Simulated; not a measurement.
# Al with one O guest: a line through a two-coordinate scan

How does the energy of Al with one O guest (9 atoms in the cell) vary with place of O9 along a2, at place of O9 along a1 = 0.417?

Program: an electronic-structure code. Level of theory: DFT PBEsol+D3(BJ), scalar-relativistic, plane waves, PAW. These are calculated values, not measurements.

### 1 Starting point

Symmetry: P6_3/mmc, No. 194, hexagonal system. Conventional cell: a = 2.790 Å, b = 2.790 Å, c = 4.647 Å, α = 90.00°, β = 90.00°, γ = 120.00°. Around Al (site symmetry -6m2) lie 12 Al at 2.79 to 2.83 Å.

Structure file:

```cif
data_structure
_symmetry_space_group_name_H-M 'P 1'
_symmetry_Int_Tables_number 1
_cell_length_a 2.7899
_cell_length_b 2.7899
_cell_length_c 4.6471
_cell_angle_alpha 90.000
_cell_angle_beta 90.000
_cell_angle_gamma 120.000
_cell_volume 31.33
loop_
_atom_site_label
_atom_site_type_symbol
_atom_site_fract_x
_atom_site_fract_y
_atom_site_fract_z
_atom_site_occupancy
Al1 Al 0.66667 0.33333 0.75000 1
Al2 Al 0.33333 0.66667 0.25000 1
```

It goes back to an entry of the Materials Project, which need not be the stable form.

This cell was relaxed beforehand with the same method: volume 15.66 Å³/atom, gap on the mesh none (metal).

### 2 Plan of the line

Atoms count from 1 in the order of the input.

A guest moved over a lattice plane through the rigid host; the plane is (1 0 0) of the conventional cell, half-way across the widest gap between atomic layers, origin above Al2.

First coordinate, place of O9 along a1: 12 values from 0.000 to 0.917, periodic. Second coordinate, place of O9 along a2: 12 values from 0.000 to 0.917, periodic.

Nothing else is relaxed (host rigid, guest held in the plane). Points are written as (first, second).

The two vectors of the plane (Å): (1.395, -2.416, 0.000); (0.000, 0.000, -4.647).

### 3 Point (5/12, 0/12) of the map's two axes

input.yaml reads:

```yaml
crystal:
  lattice:
    - [1.3949560582, -2.4161347672, -4.6470928961]
    - [1.3949560582, -2.4161347672, 4.6470928961]
    - [-5.579824233, 1.0e-10, 0.0]
  atoms:
    - { symbol: Al, position: [0.9583333333, 0.7083333333, 0.1666666667] }
    - { symbol: Al, position: [0.4583333333, 0.2083333333, 0.1666666667] }
    - { symbol: Al, position: [0.9583333333, 0.7083333333, 0.6666666667] }
    - { symbol: Al, position: [0.4583333333, 0.2083333333, 0.6666666667] }
    - { symbol: Al, position: [0.0416666667, 0.2916666667, 0.3333333333] }
    - { symbol: Al, position: [0.5416666667, 0.7916666667, 0.3333333333] }
    - { symbol: Al, position: [0.0416666667, 0.2916666667, 0.8333333333] }
    - { symbol: Al, position: [0.5416666667, 0.7916666667, 0.8333333333] }
    - { symbol: O, position: [0.5833654996, 0.3333654996, 6.43325e-05] }
basis:
  ecutwfc: 420
kpoints:
  mp_grid: { grid: [8, 8, 8] }
hamiltonian:
  xc: pbesol
  pseudopotentials: { kind: paw, paw: { folder: soft_1 } }
  dispersion: d3bj
scf:
  occupations: { method: gaussian, width: 0.15 }
output:
  forces: true
  stress: true
  eigenvalues: true
  write_density: true
  write_potential: true
  elf: true
  volumetric_format: npy
```

Run with:

```
$ dft run input.yaml --threads 4 --pin off --max-ram 8192MiB --backend cpu --events-out ev --progress --plain --runs-dir out
```

What it wrote:

```text
Warning: <dir> the record states the generating functional pbe (its physics header spells it `PBE`), which answers neither for hamiltonian.xc's functional nor for the pbesol family's — results may be inconsistent (PPs are generated against a specific XC)
Warning: <dir> the record states the generating functional pbe (its physics header spells it `PBE`), which answers neither for hamiltonian.xc's functional nor for the pbesol family's — results may be inconsistent (PPs are generated against a specific XC)
Warning: RAYON_NUM_THREADS=4 ignored (pool sized by the plan → 4); use --threads N
Engine: dft, x86_64-unknown-linux-gnu
Pseudopotentials: kind: paw
Pseudopotential: Al, paw, valence charge 3, recommended cutoff 420 eV (normal), <dir>
Pseudopotential: O, paw, valence charge 6, recommended cutoff 420 eV (normal), <dir>
Functional definition: PBEsol
  exchange = pbesol_x
  correlation = pbesol_c
Crystal: 9 atoms, lattice volume = 125.301 Å³
Basis set: ecut = 420 eV, 2455 PW (Γ), exchange–correlation on 80×80×80 points (8 copies of the dense FFT grid, shifted against one another)
Bands: 24, of which v1, the nominal top of the filled ones, is band 15 counted from 1 (14 counted from 0)
Symmetry: 2 space group operations
Space group: Cm (ITA 8), of the structure as read, at distance tolerance 5.0e-5 Å
k-points: 150 of 512 (time reversal used)
Non-local potential: Al, projectors of the file, l = 0: 2, l = 1: 2, l = 2: 1
Non-local potential: O, projectors of the file, l = 0: 2, l = 1: 2, l = 2: 1
PAW form: soft (Blöchl's): semilocal exchange-correlation on the pseudo side does not see the compensation charge
PAW frozen core: Al, regenerated for the run's functional, and the local potential with it (the file was generated under x = pbe(κ = 0.804, μ = 0.2195149727645171), c = pbe(β = 0.06672455060314922))
PAW frozen core: O, regenerated for the run's functional, and the local potential with it (the file was generated under x = pbe(κ = 0.804, μ = 0.2195149727645171), c = pbe(β = 0.06672455060314922))
PAW one-centre angular grid: Al, 110 points (default); XC on 64 Gauss nodes
PAW one-centre angular grid: O, 110 points (default); XC on 64 Gauss nodes
Initial density: superposition of atomic densities (chi_scale 0.1, normalization cell, long waves kept (reshape's long-wave potential 0.19 eV rms))
Initial wavefunctions: pseudopotential atomic-orbital guess
Functional: x = pbesol(κ = 0.804, μ = 0.12345679012345678), c = pbesol(β = 0.046)
SCF iter   1: F=—  HF=-4758.191218 eV  |F-HF|=—  |Δ(HF+E_count)|=         —  Δρ=4.46e-2  dr2=5.37e0  ethr=3.10e-3  ⟨swp⟩=7.3  Hψ=20711  notcnv=0  defer=1
preconditioner: auto → Kerker (q_TF=auto, 2.150 Å⁻¹)  [metal: Δε(μ)=0.001 eV  Ē_g=7.592 eV  σ=0.150 eV  W_gap=0.00  n_scr=16 (ndim 8)  ℏωp=17.6 eV  f_vac=0.000  D(μ)=3.66/eV (n_scr^D=18)]
SCF iter   2: F=—  HF=-4757.105627 eV  |F-HF|=—  |Δ(HF+E_count)|=    1.09e0  Δρ=2.73e-2  dr2=1.68e0  ethr=3.10e-3  ⟨swp⟩=2.5  Hψ=7531  notcnv=0  defer=365
SCF iter   3: F=—  HF=-4756.599046 eV  |F-HF|=—  |Δ(HF+E_count)|=   5.07e-1  Δρ=2.10e-2  dr2=6.17e-1  ethr=3.10e-3  ⟨swp⟩=2.0  Hψ=7058  notcnv=0  defer=367
SCF iter   4: F=—  HF=-4756.450316 eV  |F-HF|=—  |Δ(HF+E_count)|=   1.49e-1  Δρ=2.99e-3  dr2=1.31e-2  ethr=2.06e-3  ⟨swp⟩=2.2  Hψ=6157  notcnv=0  defer=367
SCF iter   5: F=—  HF=-4756.445805 eV  |F-HF|=—  |Δ(HF+E_count)|=   4.51e-3  Δρ=8.67e-4  dr2=6.09e-4  ethr=4.38e-5  ⟨swp⟩=2.7  Hψ=6997  notcnv=0  defer=363
SCF iter   6: F=—  HF=-4756.445645 eV  |F-HF|=—  |Δ(HF+E_count)|=   1.60e-4  Δρ=6.73e-5  dr2=6.09e-6  ethr=2.03e-6  ⟨swp⟩=2.2  Hψ=4547  notcnv=0  defer=363
SCF iter   7: F=—  HF=-4756.445613 eV  |F-HF|=—  |Δ(HF+E_count)|=   3.25e-5  Δρ=9.83e-6  dr2=1.67e-7  ethr=2.03e-8  ⟨swp⟩=2.3  Hψ=5010  notcnv=0  defer=363
SCF iter   8: F=-4756.445613 eV  HF=-4756.445613 eV  |F-HF|=2.88e-9  |Δ(HF+E_count)|=   5.07e-8  Δρ=1.51e-6  dr2=3.96e-9  ethr=3.33e-10  ⟨swp⟩=14.4  Hψ=25292  notcnv=0
SCF 1 converged in 8 iterations: F = -4756.445613 eV  dr2 = 3.96e-9
SCF converged after 8 iterations
Free energy (F): -4756.445613 eV
Harris-Foulkes:  -4756.445613 eV  (|F-HF|=2.88e-9)
Internal energy: -4756.404282 eV  (E = F + TS)
E sigma→0 (E₀):  -4756.424947 eV
Entropy (-TS):   -0.041330 eV (-4.592 meV/atom)
Fermi energy:    9.123394 eV
--- Per-component energies (eV) ---
  E_band       = 81.784638
  E_kinetic    = 376.686014
  E_local      = -541.132771  (includes V_loc(G=0)·N_el)
  E_nonlocal   = 140.733929
  E_hartree    = 259.029706
  E_xc         = -378.091703
  E_vxc        = -335.697137  (∫ρ·V_xc dr)
  E_paw        = -3816.063244  (= ΣΔE_a)
  E_vpaw       = -76.866803  (= ΣTr[D̂ρ^β])
  E_aug_tail   = 0.000805  (compensation charges beyond the density's cutoff)
  E_ewald      = -794.896379
  E_disp       = -2.859039  (pairwise vdW)
  E_core_change = 0.188400  (= ΣΔE_core)
  E_smearing   = -0.041330  (= −TS)
  E_closure    = 0.000000  (closes the sum)
  Σ components = -4756.445613   (vs F -4756.445613, Δ=0.00e0)
--- Forces (eV/Å), atoms counted from 1 ---
  atom   1  Al     0.16329683    -1.33493826     0.00000000
  atom   2  Al   -16.48202850     7.68590087     0.00000000
  atom   3  Al    -0.14891374     0.39466780     0.00000000
  atom   4  Al     4.63910254     1.66962322     0.00000000
  atom   5  Al    -0.16737292    -0.20377051    -0.66380164
  atom   6  Al    -0.16737292    -0.20377051     0.66380164
  atom   7  Al     0.14325043     0.14584700     0.25135802
  atom   8  Al     0.14325043     0.14584700    -0.25135802
  atom   9  O     11.87677240    -8.29939337     0.00000000
  max |Σ_I F_I| component: 1.55e-5 eV/Å
--- Stress (GPa, compression-positive) ---
       37.878057      -9.084724       0.000000
       -9.084716      16.396512       0.000000
        0.000000       0.000000       8.721692
  P = ⅓ Tr σ = 20.9988 GPa (209.988 kbar)
--- Band table (eV; the first three rows and the last of 150) ---
  k-point 0: bands = ["-13.5114", "-1.7426", "-0.5600", "-0.2801", "0.6723", "3.9279", "4.4135", "4.7034", "4.7501", "4.9598", "5.4014", "5.4036", "5.7748", "6.6490", "7.3231", "8.1386", "8.6940", "9.4813", "11.6235", "11.7636", "12.9562", "15.3750", "16.4340", "16.4602"]
  k-point 1: bands = ["-13.5103", "-1.7428", "-0.5066", "-0.2794", "0.6772", "3.0744", "4.5529", "4.5669", "4.6103", "5.3966", "5.6785", "5.6958", "6.3142", "6.3774", "7.2330", "8.2550", "8.9511", "9.3367", "11.1721", "12.3207", "13.6351", "14.8046", "14.8347", "14.8511"]
  k-point 2: bands = ["-13.5076", "-1.7377", "-0.4307", "-0.2037", "0.6879", "2.1613", "4.1798", "4.3562", "4.7237", "5.4967", "5.9024", "5.9697", "7.0902", "7.2612", "7.2979", "8.6057", "8.9638", "9.2199", "11.2411", "13.0346", "13.0819", "13.3477", "13.7076", "14.5161"]
  k-point 149: bands = ["-13.4968", "-1.0729", "-0.6178", "-0.4609", "0.8351", "1.7156", "2.5081", "3.5063", "3.6576", "4.0588", "7.6964", "8.2631", "8.3620", "8.9416", "9.2219", "9.5357", "10.2479", "11.0884", "12.3986", "12.4868", "12.7295", "13.7238", "13.7290", "13.8873"]
```

Wall time 7.9 s (4 threads of Intel Xeon Platinum 8488C (Sapphire Rapids), shared host); peak memory 0.73 GiB.

Axes a, b and c in the maps are those of this run's conventional cell (a, b, c = 5.580, 9.294, 5.580 Å).

Density in a lattice plane of the grid's cell (edges 5.58 and 5.58 Å, at 0.125 of the third edge), which holds Al and O.

Ten even steps from ' ' (0.06 e/Å³) to '@' (8.95 e/Å³):
```
                    ::==####==::                
                    ::----::..                  
                    ......                      
                                                
                                                
                                                
                                                
                                                
                                                
                                                
                                                
                                                
                                                
                                                
                                                
                                                
                            ......              
                        ..::----::              
                      ::==####++::              
                    ..==##@@%%==..              
```
Columns run along the first of these edges and rows up along the second, over one cell in 24 and 20 even steps from the bottom left corner. Atoms in the plane (fractional): Al at (0.33, 0.17), Al at (0.83, 0.17), Al at (0.83, 0.67), Al at (0.33, 0.67), O at (0.54, 0.00).

ELF in the same plane.

Ten even steps from '0' (0.00) to '9' (0.84):
```
677775324798668863246776
778764224899998632467877
788764224899974223678766
688764212466532246775324
688775200001123577620002
688874001001356776213202
777762012013677763035114
777751000146777752000136
666652112567667653223566
666765566766667776667776
666777777766677788888776
677777777777777777777776
677666777666776655566666
577667764233554333333223
577777520001222221100001
677775102101234553001002
777762023014778986001014
766652000158999997100146
666653101589866997101467
667775223799525995115776
```
Columns run along the first of these edges and rows up along the second, over one cell in 24 and 20 even steps from the bottom left corner. Atoms in the plane (fractional): Al at (0.33, 0.17), Al at (0.83, 0.17), Al at (0.83, 0.67), Al at (0.33, 0.67), O at (0.54, 0.00).

Both are smooth fields of the valence electrons: close to the nuclei they are not physical.

Outside the cores ELF peaks at 0.86 on the O–Al line, 0.7 Å from O; 0.85 beside O, off the lines to its neighbours, 0.6 Å from O; 0.72 on the Al–Al line, 1.2 Å from Al.

### 4 Point (5/12, 1/12) of the map's two axes

input.yaml, as its differences from that of step 3:

```diff
@@ -14,3 +14,3 @@
     - { symbol: Al, position: [0.5416666667, 0.7916666667, 0.8333333333] }
-    - { symbol: O, position: [0.5833654996, 0.3333654996, 6.43325e-05] }
+    - { symbol: O, position: [0.6250321663, 0.2916988329, 6.43325e-05] }
 basis:
```

Run with:

```
$ dft run input.yaml --threads 4 --pin off --max-ram 8192MiB --backend cpu --events-out ev --progress --plain --runs-dir out
```

What it wrote:

```text
Warning: <dir> the record states the generating functional pbe (its physics header spells it `PBE`), which answers neither for hamiltonian.xc's functional nor for the pbesol family's — results may be inconsistent (PPs are generated against a specific XC)
Warning: <dir> the record states the generating functional pbe (its physics header spells it `PBE`), which answers neither for hamiltonian.xc's functional nor for the pbesol family's — results may be inconsistent (PPs are generated against a specific XC)
Warning: RAYON_NUM_THREADS=4 ignored (pool sized by the plan → 4); use --threads N
[... 7 set-up lines as earlier in the session ...]
Crystal: 9 atoms, lattice volume = 125.301 Å³
Basis set: ecut = 420 eV, 2455 PW (Γ), exchange–correlation on 80×80×80 points (8 copies of the dense FFT grid, shifted against one another)
Bands: 24, of which v1, the nominal top of the filled ones, is band 15 counted from 1 (14 counted from 0)
Symmetry: 1 space group operations
Space group: P1 (ITA 1), of the structure as read, at distance tolerance 5.0e-5 Å
k-points: 260 of 512 (time reversal used)
[... 10 set-up lines as earlier in the session ...]
SCF iter   1: F=—  HF=-4759.416277 eV  |F-HF|=—  |Δ(HF+E_count)|=         —  Δρ=5.20e-2  dr2=7.44e0  ethr=3.10e-3  ⟨swp⟩=7.2  Hψ=35560  notcnv=0
preconditioner: auto → Kerker (q_TF=auto, 2.150 Å⁻¹)  [metal: Δε(μ)=0.002 eV  Ē_g=7.548 eV  σ=0.150 eV  W_gap=0.01  n_scr=16 (ndim 8)  ℏωp=17.6 eV  f_vac=0.000  D(μ)=3.64/eV (n_scr^D=18)]
SCF iter   2: F=—  HF=-4758.156488 eV  |F-HF|=—  |Δ(HF+E_count)|=    1.26e0  Δρ=2.74e-2  dr2=2.64e0  ethr=3.10e-3  ⟨swp⟩=2.5  Hψ=13047  notcnv=0  defer=620
SCF iter   3: F=—  HF=-4757.320113 eV  |F-HF|=—  |Δ(HF+E_count)|=   8.36e-1  Δρ=6.75e-3  dr2=1.30e-1  ethr=3.10e-3  ⟨swp⟩=2.2  Hψ=10433  notcnv=0  defer=621
SCF iter   4: F=—  HF=-4757.282818 eV  |F-HF|=—  |Δ(HF+E_count)|=   3.73e-2  Δρ=2.10e-3  dr2=8.61e-3  ethr=4.33e-4  ⟨swp⟩=2.1  Hψ=10752  notcnv=0  defer=608
SCF iter   5: F=—  HF=-4757.279780 eV  |F-HF|=—  |Δ(HF+E_count)|=   3.04e-3  Δρ=3.07e-4  dr2=9.39e-5  ethr=2.87e-5  ⟨swp⟩=2.6  Hψ=9495  notcnv=0  defer=608
SCF iter   6: F=—  HF=-4757.279749 eV  |F-HF|=—  |Δ(HF+E_count)|=   3.02e-5  Δρ=4.66e-5  dr2=2.59e-6  ethr=3.13e-7  ⟨swp⟩=2.1  Hψ=9618  notcnv=0  defer=608
SCF iter   7: F=-4757.279748 eV  HF=-4757.279749 eV  |F-HF|=3.71e-8  |Δ(HF+E_count)|=   9.73e-7  Δρ=6.66e-6  dr2=5.44e-8  ethr=3.33e-10  ⟨swp⟩=13.3  Hψ=47321  notcnv=0
SCF 1 converged in 7 iterations: F = -4757.279748 eV  dr2 = 5.44e-8
SCF converged after 7 iterations
Free energy (F): -4757.279748 eV
Harris-Foulkes:  -4757.279749 eV  (|F-HF|=3.71e-8)
Internal energy: -4757.239410 eV  (E = F + TS)
E sigma→0 (E₀):  -4757.259579 eV
Entropy (-TS):   -0.040338 eV (-4.482 meV/atom)
Fermi energy:    9.162609 eV
--- Per-component energies (eV) ---
  E_band       = 82.286610
  E_kinetic    = 374.488269
  E_local      = -529.203423  (includes V_loc(G=0)·N_el)
  E_nonlocal   = 139.209709
  E_hartree    = 254.457857
  E_xc         = -377.788770
  E_vxc        = -335.400820  (∫ρ·V_xc dr)
  E_paw        = -3815.042426  (= ΣΔE_a)
  E_vpaw       = -75.728179  (= ΣTr[D̂ρ^β])
  E_aug_tail   = 0.000790  (compensation charges beyond the density's cutoff)
  E_ewald      = -800.690673
  E_disp       = -2.859144  (pairwise vdW)
  E_core_change = 0.188400  (= ΣΔE_core)
  E_smearing   = -0.040338  (= −TS)
  E_closure    = 0.000000  (closes the sum)
  Σ components = -4757.279748   (vs F -4757.279748, Δ=0.00e0)
--- Forces (eV/Å), atoms counted from 1 ---
  atom   1  Al     0.13724682    -1.17047121     0.20301948
  atom   2  Al   -12.03194382     5.61391616     3.69715094
  atom   3  Al    -0.14152354     0.38339435    -0.02605614
  atom   4  Al     3.50276683     1.28022182     1.05228320
  atom   5  Al    -0.35450547    -0.40356899    -0.74583646
  atom   6  Al    -0.06665594    -0.01021389     0.43894487
  atom   7  Al     0.39476206    -0.23389792    -0.35154357
  atom   8  Al     0.01251815     0.44000487    -0.67375120
  atom   9  O      8.54726021    -5.89933402    -3.59417865
  max |Σ_I F_I| component: 7.47e-5 eV/Å
--- Stress (GPa, compression-positive) ---
       28.525757      -6.621808      -4.483303
       -6.621805      13.705069       4.031235
       -4.483302       4.031241       9.361659
  P = ⅓ Tr σ = 17.1975 GPa (171.975 kbar)
--- Band table (eV; the first three rows and the last of 260) ---
  k-point 0: bands = ["-13.5200", "-1.7156", "-0.5379", "-0.2515", "0.5032", "3.9336", "4.4442", "4.6272", "4.8389", "5.0045", "5.4298", "5.4412", "5.7784", "6.7070", "7.3751", "8.3008", "8.7306", "9.6555", "11.5575", "11.7655", "12.9840", "15.3873", "16.3804", "16.4553"]
  k-point 1: bands = ["-13.5189", "-1.7184", "-0.4863", "-0.2507", "0.5099", "3.1116", "4.5010", "4.6176", "4.6557", "5.4208", "5.7050", "5.7283", "6.2939", "6.4533", "7.2913", "8.3993", "8.9949", "9.5072", "11.0925", "12.3447", "13.6410", "14.7954", "14.8536", "14.9105"]
  k-point 2: bands = ["-13.5163", "-1.7189", "-0.4133", "-0.1828", "0.5287", "2.2194", "4.2069", "4.3909", "4.7214", "5.5409", "5.9387", "5.9804", "7.0670", "7.3121", "7.3882", "8.6917", "8.9455", "9.3778", "11.2318", "13.0571", "13.1086", "13.3533", "13.7689", "14.5683"]
  k-point 259: bands = ["-13.5053", "-1.0596", "-0.6483", "-0.5194", "0.8710", "1.7389", "2.6045", "3.3527", "3.7430", "4.1690", "7.6655", "8.2754", "8.3834", "8.8725", "9.3035", "9.7613", "10.3215", "11.0689", "12.4173", "12.4756", "12.8059", "13.6225", "13.7655", "13.8651"]
```

Run time: 12 s. Hardware: 4 threads of Intel Xeon Platinum 8488C (Sapphire Rapids), shared host; peak memory 0.95 GiB.

Density in a lattice plane of the grid's cell (edges 5.42 and 5.58 Å, at 0.292 of the third edge), which holds Al and O.

Values in e/Å³, 12 rows by 12 columns:
```
0.13 0.11 0.18 0.21 0.17 0.28 1.22 3.71 2.45 0.48 0.18 0.19
0.07 0.07 0.17 0.21 0.18 0.23 0.48 0.72 0.44 0.20 0.19 0.16
0.10 0.14 0.23 0.22 0.20 0.16 0.10 0.14 0.19 0.19 0.22 0.18
0.21 0.22 0.22 0.21 0.22 0.14 0.09 0.14 0.20 0.19 0.20 0.21
0.21 0.21 0.21 0.21 0.22 0.19 0.18 0.21 0.19 0.15 0.15 0.18
0.22 0.22 0.22 0.21 0.20 0.21 0.21 0.20 0.16 0.14 0.15 0.19
0.14 0.11 0.18 0.21 0.18 0.19 0.21 0.20 0.18 0.16 0.19 0.21
0.07 0.07 0.16 0.21 0.20 0.21 0.20 0.20 0.20 0.18 0.21 0.17
0.10 0.14 0.22 0.21 0.22 0.18 0.10 0.12 0.20 0.19 0.19 0.16
0.21 0.23 0.21 0.20 0.22 0.13 0.10 0.40 0.65 0.38 0.20 0.19
0.21 0.23 0.21 0.20 0.20 0.20 0.62 2.81 3.66 1.10 0.25 0.17
0.22 0.23 0.23 0.21 0.18 0.30 1.51 7.17 6.92 1.29 0.23 0.18
```
Columns run along the first of these edges and rows up along the second, over one cell in 12 and 12 even steps from the bottom left corner. Atoms in the plane (fractional): Al at (0.04, 0.33), Al at (0.04, 0.83), O at (0.63, 0.00).

ELF in the same plane.

Ten even steps from '0' (0.01) to '9' (0.84):
```
432356653236987789731244
000135642236899997412332
162036653224799863123420
141147764321344322245530
001477776410000023567741
345777777410000246667764
667777777520012566666666
667666777632235665444556
677777777655566654333456
776677766666666543334566
432356665566666554445676
000135665566666665556763
162025666666666665567641
141146666654223344455520
001467777631000012223321
346676677510000233222333
777766676410025887532235
777766666311489999852135
777777664225998779962135
777677653237995358952135
```
Columns run along the first of these edges and rows up along the second, over one cell in 24 and 20 even steps from the bottom left corner. Atoms in the plane (fractional): Al at (0.04, 0.33), Al at (0.04, 0.83), O at (0.63, 0.00).

Both are smooth fields of the valence electrons: close to the nuclei they are not physical.

Outside the cores ELF peaks at 0.86 on the O–Al line, 0.6 Å from O; 0.72 on the Al–Al line, 1.2 Å from Al.

### 5 Grid point (5/12, 2/12) of the map's two axes

input.yaml, as its differences from that of step 4:

```diff
@@ -14,3 +14,3 @@
     - { symbol: Al, position: [0.5416666667, 0.7916666667, 0.8333333333] }
-    - { symbol: O, position: [0.6250321663, 0.2916988329, 6.43325e-05] }
+    - { symbol: O, position: [0.6666988329, 0.2500321663, 6.43325e-05] }
 basis:
```

Run with:

```
$ dft run input.yaml --threads 4 --pin off --max-ram 8192MiB --backend cpu --events-out ev --progress --plain --runs-dir out
```

What it wrote, shortened:

```text
[...]
SCF converged after 8 iterations
Free energy (F): -4758.571343 eV
[...]
E sigma→0 (E₀):  -4758.551430 eV
Entropy (-TS):   -0.039827 eV (-4.425 meV/atom)
Fermi energy:    9.248908 eV
[...]
--- Forces (eV/Å), atoms counted from 1 ---
  atom   1  Al     0.12599178    -1.03121976     0.39794876
  atom   2  Al    -4.98704982     2.34808943     3.10697772
  atom   3  Al    -0.13242489     0.33444398     0.02007782
  atom   4  Al     1.74414032     0.65768107     1.01993947
  atom   5  Al    -0.53086536    -0.53486672    -0.65272899
  atom   6  Al    -0.06501025     0.13617717     0.14369442
  atom   7  Al     0.69223481    -0.54935777    -0.73824106
  atom   8  Al    -0.00530430     0.66291460    -0.81620889
[...]
--- Stress (GPa, compression-positive) ---
       13.828310      -2.899644      -3.573530
       -2.899651       9.372626       3.343273
       -3.573519       3.343268       7.181891
  P = ⅓ Tr σ = 10.1276 GPa (101.276 kbar)
--- Band table (eV; the first three rows and the last of 260) ---
  k-point 0: bands = ["-13.4957", "-1.6402", "-0.4582", "-0.2184", "-0.0012", "3.9433", "4.5030", "4.5771", "4.9155", "5.1038", "5.4808", "5.5273", "5.7768", "6.8105", "7.4789", "8.6469", "8.8128", "10.1389", "11.3691", "11.7324", "13.0026", "15.4189", "16.2777", "16.3513"]
[...]
```

It took 13 s on 4 threads of Intel Xeon Platinum 8488C (Sapphire Rapids), shared host; peak memory 0.96 GiB.

(Continued in part 2 of 2.)
